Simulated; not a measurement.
# W3Se4S2: bonding charge in real space, part 3 of 4

Aim: see in W3Se4S2 how the density differs from that of free atoms, which states sit where, how the density follows a moved atom, how the functional moves the density and how expansion changes the bonding charge. The geometry is as listed and is not relaxed.

DFT r2SCAN, scalar-relativistic, plane waves, PAW. The steps go on from the part before.

### 6 The same cell with LDA

input.yaml

```yaml
crystal:
  lattice:
    - [3.2751843931, 0.0, 0.0]
    - [-1.6375921966, 2.8363928865, 0.0]
    - [0.0, 0.0, 30.268004]
  atoms:
    - { symbol: W, position: [0.0, 0.0, 0.115643] }
    - { symbol: W, position: [0.0, 0.0, 0.578338] }
    - { symbol: W, position: [0.33333333, 0.66666667, 0.346969] }
    - { symbol: Se, position: [0.0, 0.0, 0.403131] }
    - { symbol: Se, position: [0.33333333, 0.66666667, 0.52214] }
    - { symbol: Se, position: [0.33333333, 0.66666667, 0.634522] }
    - { symbol: Se, position: [0.0, 0.0, 0.290807] }
    - { symbol: S, position: [0.33333333, 0.66666667, 0.06462] }
    - { symbol: S, position: [0.33333333, 0.66666667, 0.16667] }
basis:
  ecutwfc: 420
  fft_grid_basis: typed
kpoints:
  mp_grid: { grid: [9, 9, 1] }
hamiltonian:
  xc: lda
scf:
  occupations: { method: gaussian, width: 0.05 }
output:
  forces: true
  stress: true
  eigenvalues: true
  bader: true
  write_density: true
  volumetric_format: npy
```

Launch:

```bash
$ dft run input.yaml --threads 2 --pin off --max-ram 4096MiB --backend cpu --events-out ev --progress --plain --runs-dir out
```

Standard output:

```text
Warning: RAYON_NUM_THREADS=2 ignored (pool sized by the plan → 2); use --threads N
Engine: dft, x86_64-unknown-linux-gnu
Pseudopotentials: kind: paw
Pseudopotential: W, paw, valence charge 14, recommended cutoff 420 eV (normal), W.paw
Pseudopotential: Se, paw, valence charge 16, recommended cutoff 420 eV (normal), Se.paw
Pseudopotential: S, paw, valence charge 6, recommended cutoff 420 eV (normal), S.paw
Functional definition: SPW92
  exchange = slater_x
  correlation = pw_c
Crystal: 9 atoms, lattice volume = 281.181 Å³
Basis set: ecut = 420 eV, 5573 PW (Γ)
Bands: 71, of which v1, the nominal top of the filled ones, is band 59 counted from 1 (58 counted from 0)
Symmetry: 6 space group operations
Space group: P3m1 (ITA 156), of the structure as read, at distance tolerance 6.6e-5 Å
k-points: 12 of 81 (time reversal used)
Non-local potential: W, projectors of the file, l = 0: 3, l = 1: 2, l = 2: 2, l = 3: 1
Non-local potential: Se, projectors of the file, l = 0: 2, l = 1: 2, l = 2: 3, l = 3: 1
Non-local potential: S, projectors of the file, l = 0: 2, l = 1: 2, l = 2: 2
PAW form: soft (Blöchl's): semilocal exchange-correlation on the pseudo side does not see the compensation charge
PAW frozen core: W, regenerated for the run's functional, and the local potential with it (the file was generated under x = pbe(κ = 0.804, μ = 0.2195149727645171), c = pbe(β = 0.06672455060314922))
PAW frozen core: Se, regenerated for the run's functional, and the local potential with it (the file was generated under x = pbe(κ = 0.804, μ = 0.2195149727645171), c = pbe(β = 0.06672455060314922))
PAW frozen core: S, regenerated for the run's functional, and the local potential with it (the file was generated under x = pbe(κ = 0.804, μ = 0.2195149727645171), c = pbe(β = 0.06672455060314922))
PAW one-centre angular grid: W, 590 points (default); XC on 64 Gauss nodes
PAW one-centre angular grid: Se, 590 points (default); XC on 64 Gauss nodes
PAW one-centre angular grid: S, 110 points (default); XC on 64 Gauss nodes
Initial density: superposition of atomic densities (neutral atoms: chi_scale 0, normalization atom), corrected by the library's trained network
Initial wavefunctions: pseudopotential atomic-orbital guess
Functional: x = slater, c = lda
SCF iter   1: F=—  HF=-53667.570132 eV  |F-HF|=—  |Δ(HF+E_count)|=         —  Δρ=6.62e-3  dr2=2.13e-1  ethr=1.77e-3  ⟨swp⟩=7.7  Hψ=3402  notcnv=0  defer=5
preconditioner: auto → Resta (q_TF=auto, 2.361 Å⁻¹)  ε∞=4.9  [insulator: Δε(μ)=0.584 eV  Ē_g=8.236 eV  σ=0.050 eV  W_gap=1.00  n_scr=64 (ndim 8)  ℏωp=16.3 eV  f_vac=0.366  D(μ)=0.00/eV (n_scr^D=0)  ε∞_Penn≈4.9  vacuum switching on, ρ_ref=4.9e-3 e/Å³]
SCF iter   2: F=—  HF=-53667.542940 eV  |F-HF|=—  |Δ(HF+E_count)|=   2.72e-2  Δρ=3.33e-3  dr2=2.66e-2  ethr=1.80e-4  ⟨swp⟩=3.0  Hψ=1390  notcnv=0  defer=57
SCF iter   3: F=—  HF=-53667.540448 eV  |F-HF|=—  |Δ(HF+E_count)|=   2.49e-3  Δρ=1.80e-3  dr2=5.01e-3  ethr=2.25e-5  ⟨swp⟩=2.1  Hψ=1129  notcnv=0  defer=21
automatic band count: iteration 3 solves 68 bands in place of 71: the levels show a gap, and the empty bands left out lie too high to hold charge; the band table lists the bands solved (type scf.n_extra_bands for more)
SCF iter   4: F=—  HF=-53667.540868 eV  |F-HF|=—  |Δ(HF+E_count)|=   4.20e-4  Δρ=6.63e-4  dr2=2.19e-3  ethr=4.24e-6  ⟨swp⟩=2.4  Hψ=1302  notcnv=0  defer=21
SCF iter   5: F=—  HF=-53667.540708 eV  |F-HF|=—  |Δ(HF+E_count)|=   1.59e-4  Δρ=1.50e-4  dr2=1.25e-4  ethr=1.86e-6  ⟨swp⟩=2.1  Hψ=1022  notcnv=0  defer=21
SCF iter   6: F=—  HF=-53667.540725 eV  |F-HF|=—  |Δ(HF+E_count)|=   1.69e-5  Δρ=5.87e-5  dr2=4.23e-5  ethr=1.06e-7  ⟨swp⟩=2.6  Hψ=1591  notcnv=0  defer=21
SCF iter   7: F=—  HF=-53667.540704 eV  |F-HF|=—  |Δ(HF+E_count)|=   2.12e-5  Δρ=3.36e-5  dr2=8.47e-6  ethr=3.58e-8  ⟨swp⟩=2.0  Hψ=964  notcnv=0  defer=21
SCF iter   8: F=—  HF=-53667.540704 eV  |F-HF|=—  |Δ(HF+E_count)|=   6.64e-7  Δρ=1.37e-5  dr2=2.68e-6  ethr=7.18e-9  ⟨swp⟩=2.0  Hψ=1467  notcnv=0  defer=21
SCF iter   9: F=—  HF=-53667.540703 eV  |F-HF|=—  |Δ(HF+E_count)|=   3.62e-7  Δρ=7.19e-6  dr2=4.11e-7  ethr=2.27e-9  ⟨swp⟩=2.0  Hψ=1459  notcnv=0  defer=21
SCF iter  10: F=—  HF=-53667.540703 eV  |F-HF|=—  |Δ(HF+E_count)|=   2.80e-8  Δρ=3.04e-6  dr2=1.29e-7  ethr=8.47e-11  ⟨swp⟩=9.8  Hψ=3779  notcnv=0
SCF iter  11: F=-53667.540703 eV  HF=-53667.540703 eV  |F-HF|=1.29e-8  |Δ(HF+E_count)|=   5.68e-9  Δρ=1.44e-6  dr2=2.15e-8  ethr=8.47e-11  ⟨swp⟩=5.1  Hψ=2945  notcnv=0
SCF 1 converged in 11 iterations: F = -53667.540703 eV  dr2 = 2.15e-8
SCF converged after 11 iterations
Free energy (F): -53667.540703 eV
Harris-Foulkes:  -53667.540703 eV  (|F-HF|=1.29e-8)
Internal energy: -53667.540703 eV  (E = F + TS)
E sigma→0 (E₀):  -53667.540703 eV
Fermi energy:    5.867091 eV
--- Per-component energies (eV) ---
  E_band       = -2690.315861
  E_kinetic    = 2042.196225
  E_local      = -110861.691007  (includes V_loc(G=0)·N_el)
  E_nonlocal   = -2276.644425
  E_hartree    = 54621.177325
  E_xc         = -1402.086865
  E_vxc        = -1286.431228  (∫ρ·V_xc dr)
  E_paw        = -33375.392292  (= ΣΔE_a)
  E_vpaw       = 449.939501  (= ΣTr[D̂ρ^β])
  E_aug_tail   = -0.002631  (compensation charges beyond the density's cutoff)
  E_ewald      = 37574.877664
  E_core_change = 10.025303  (= ΣΔE_core)
  E_smearing   = -0.000000  (= −TS)
  E_closure    = -0.000000  (closes the sum)
  Σ components = -53667.540703   (vs F -53667.540703, Δ=0.00e0)
--- Forces (eV/Å), atoms counted from 1 ---
  atom   1  W     -0.00000000     0.00000000    -0.00040430
  atom   2  W      0.00000000     0.00000000     0.00533432
  atom   3  W     -0.00000000    -0.00000000    -0.00979033
  atom   4  Se    -0.00000000    -0.00000000    -0.68046781
  atom   5  Se     0.00000000     0.00000000     0.69768590
  atom   6  Se    -0.00000000    -0.00000000    -0.79692857
  atom   7  Se     0.00000000     0.00000000     0.70258627
  atom   8  S      0.00000000     0.00000000     0.69425531
  atom   9  S     -0.00000000    -0.00000000    -0.61234962
  max |Σ_I F_I| component: 7.88e-5 eV/Å
--- Stress (GPa, compression-positive) ---
       -4.877726       0.000000      -0.000000
        0.000000      -4.877726      -0.000000
       -0.000000      -0.000000      -4.638684
  P = ⅓ Tr σ = -4.7980 GPa (-47.980 kbar)
--- Band table (eV; the first three rows and the last of 12) ---
  k-point 0: bands = ["-69.2393", "-68.4401", "-68.4361", "-42.1655", "-42.1655", "-42.1634", "-42.1634", "-42.1599", "-42.1599", "-42.1530", "-42.1530", "-42.1388", "-42.1388", "-42.1360", "-42.1360", "-42.1333", "-42.1333", "-42.1280", "-42.1246", "-42.1246", "-42.1246", "-42.1224", "-42.1129", "-33.4436", "-33.3688", "-33.3688", "-32.7167", "-32.7124", "-32.5553", "-32.5553", "-32.5506", "-32.5506", "-9.6100", "-9.3338", "-9.2813", "-8.1669", "-8.0806", "-7.9501", "-1.2300", "-0.8872", "-0.5890", "1.8213", "1.8213", "2.6423", "3.0128", "3.0128", "3.0514", "3.2876", "3.2876", "3.2979", "3.2979", "3.6639", "4.4048", "4.4048", "4.4172", "4.4172", "4.7944", "5.1168", "5.3490", "7.4610", "7.4610", "7.7102", "7.7102", "8.4933", "8.4933", "8.5057", "8.5057", "8.6070"]
  k-point 1: bands = ["-69.2381", "-68.4388", "-68.4348", "-42.1655", "-42.1649", "-42.1634", "-42.1629", "-42.1599", "-42.1594", "-42.1530", "-42.1524", "-42.1390", "-42.1389", "-42.1362", "-42.1360", "-42.1335", "-42.1334", "-42.1277", "-42.1248", "-42.1247", "-42.1243", "-42.1222", "-42.1127", "-33.4384", "-33.3982", "-33.3757", "-32.7109", "-32.7066", "-32.5842", "-32.5795", "-32.5621", "-32.5574", "-9.4297", "-9.1477", "-9.0956", "-8.0674", "-7.9855", "-7.8882", "-1.0147", "-0.6462", "-0.3469", "1.3667", "1.9987", "2.1726", "2.5656", "2.7428", "2.7433", "2.7548", "3.0879", "3.4695", "3.4806", "3.5548", "4.1001", "4.1143", "4.2892", "4.4492", "4.7753", "4.9826", "5.2008", "7.3267", "7.3784", "7.5458", "7.7993", "7.8616", "8.0212", "8.1199", "8.1940", "8.3706"]
  k-point 2: bands = ["-69.2348", "-68.4355", "-68.4315", "-42.1655", "-42.1636", "-42.1634", "-42.1615", "-42.1599", "-42.1580", "-42.1530", "-42.1511", "-42.1395", "-42.1391", "-42.1368", "-42.1362", "-42.1340", "-42.1335", "-42.1271", "-42.1254", "-42.1248", "-42.1236", "-42.1215", "-42.1120", "-33.4718", "-33.4253", "-33.3931", "-32.6961", "-32.6918", "-32.6566", "-32.6519", "-32.5790", "-32.5743", "-8.9408", "-8.6331", "-8.5830", "-7.7956", "-7.7375", "-7.7075", "-0.5243", "-0.0338", "0.2520", "0.5086", "1.3523", "1.5798", "1.6097", "1.9470", "2.1940", "2.2166", "2.4599", "3.4245", "3.4866", "3.5038", "3.8040", "3.9323", "3.9484", "4.0640", "4.2793", "4.6018", "4.6836", "7.0368", "7.2422", "7.2462", "7.4838", "7.6571", "7.9588", "8.0131", "8.0819", "8.3453"]
  k-point 11: bands = ["-69.2269", "-68.4277", "-68.4237", "-42.1634", "-42.1626", "-42.1610", "-42.1605", "-42.1577", "-42.1570", "-42.1507", "-42.1501", "-42.1405", "-42.1399", "-42.1374", "-42.1370", "-42.1349", "-42.1344", "-42.1261", "-42.1257", "-42.1256", "-42.1220", "-42.1200", "-42.1104", "-33.5541", "-33.5275", "-33.3937", "-32.7368", "-32.7319", "-32.7115", "-32.7067", "-32.6605", "-32.6563", "-7.4847", "-7.2225", "-6.9746", "-6.9668", "-6.9183", "-6.9115", "-0.6730", "-0.3438", "0.1047", "0.1489", "0.2368", "0.2464", "0.5219", "1.0225", "1.1226", "1.1874", "1.7175", "1.8025", "1.8388", "2.1749", "2.1867", "2.7125", "3.0857", "3.0898", "4.7362", "5.4592", "5.5267", "6.2075", "7.2172", "7.2248", "7.9226", "8.1772", "8.3841", "8.5688", "8.9224", "8.9460"]
--- Bader charges: 9 sites ---
  site symbol  charge [e]  shift [e]
     0      W      1.3121     0.0042
     1      W      0.9983     0.0020
     2      W      0.9977     0.0020
     3     Se     -0.4985     0.0010
     4     Se     -0.4988     0.0010
     5     Se     -0.4995     0.0010
     6     Se     -0.4958     0.0010
     7      S     -0.6565     0.0021
     8      S     -0.6590     0.0021
  estimated error of the sums over rays = 5.7e-4 e
```

It took 32 s on 2 threads of Intel Xeon 6975P-C (Granite Rapids), shared host; peak memory 0.64 GiB.

Density with LDA less that of the base run, valid outside the PAW spheres.

The difference in a lattice plane of the grid's cell (edges 3.28 and 30.27 Å, at 0.667 of the third edge), which holds W and Se and S.

Values in 10⁻³ e/Å³, 12 rows by 6 columns:
```
  0   0   0   0   0   0.00
  0   0   0   0   0   0.00
  0.01   0.01   0.01   0.01   0.01   0.01
 -0.98  -8.94 -11.54  -8.95  -0.99   2.17
  8.76   4.04   2.10   4.02   8.78   7.13
 -2.89  -8.03   0.15  -8.01  -2.91   2.82
 -4.54   1.01   3.48   1.02  -4.54  -5.63
  6.52  -4.93  -8.60  -5.02   6.55  -3.42
  0.12   1.39   1.38   1.39   0.12  -0.88
 -7.11  17.14  10.05  17.31  -7.15   4.25
 -5.78 -14.66  23.21 -14.61  -5.83  10.05
  0.29   0.15   0.05   0.15   0.29   0.29
```
Columns run along the first of these edges and rows up along the second, over one cell in 6 and 12 even steps from the bottom left corner. Atoms in the plane (fractional): W at (0.33, 0.35), Se at (0.33, 0.52), Se at (0.33, 0.63), S at (0.33, 0.06), S at (0.33, 0.17).

> How does the change of level move the electrons?

LDA has more density at the edge of the W core regions (up to 0.02 e/Å³) and less 0.9 Å from a S nucleus (by 0.02 e/Å³). Bader charges are W +1.16 to +1.49, Se −0.58 and S −0.75 e with r2SCAN and W +1.00 to +1.31, Se −0.50 and S −0.66 e with LDA. The gap on the mesh is 0.76 eV with r2SCAN and 0.68 eV with LDA.

[end of part 3 of 4]
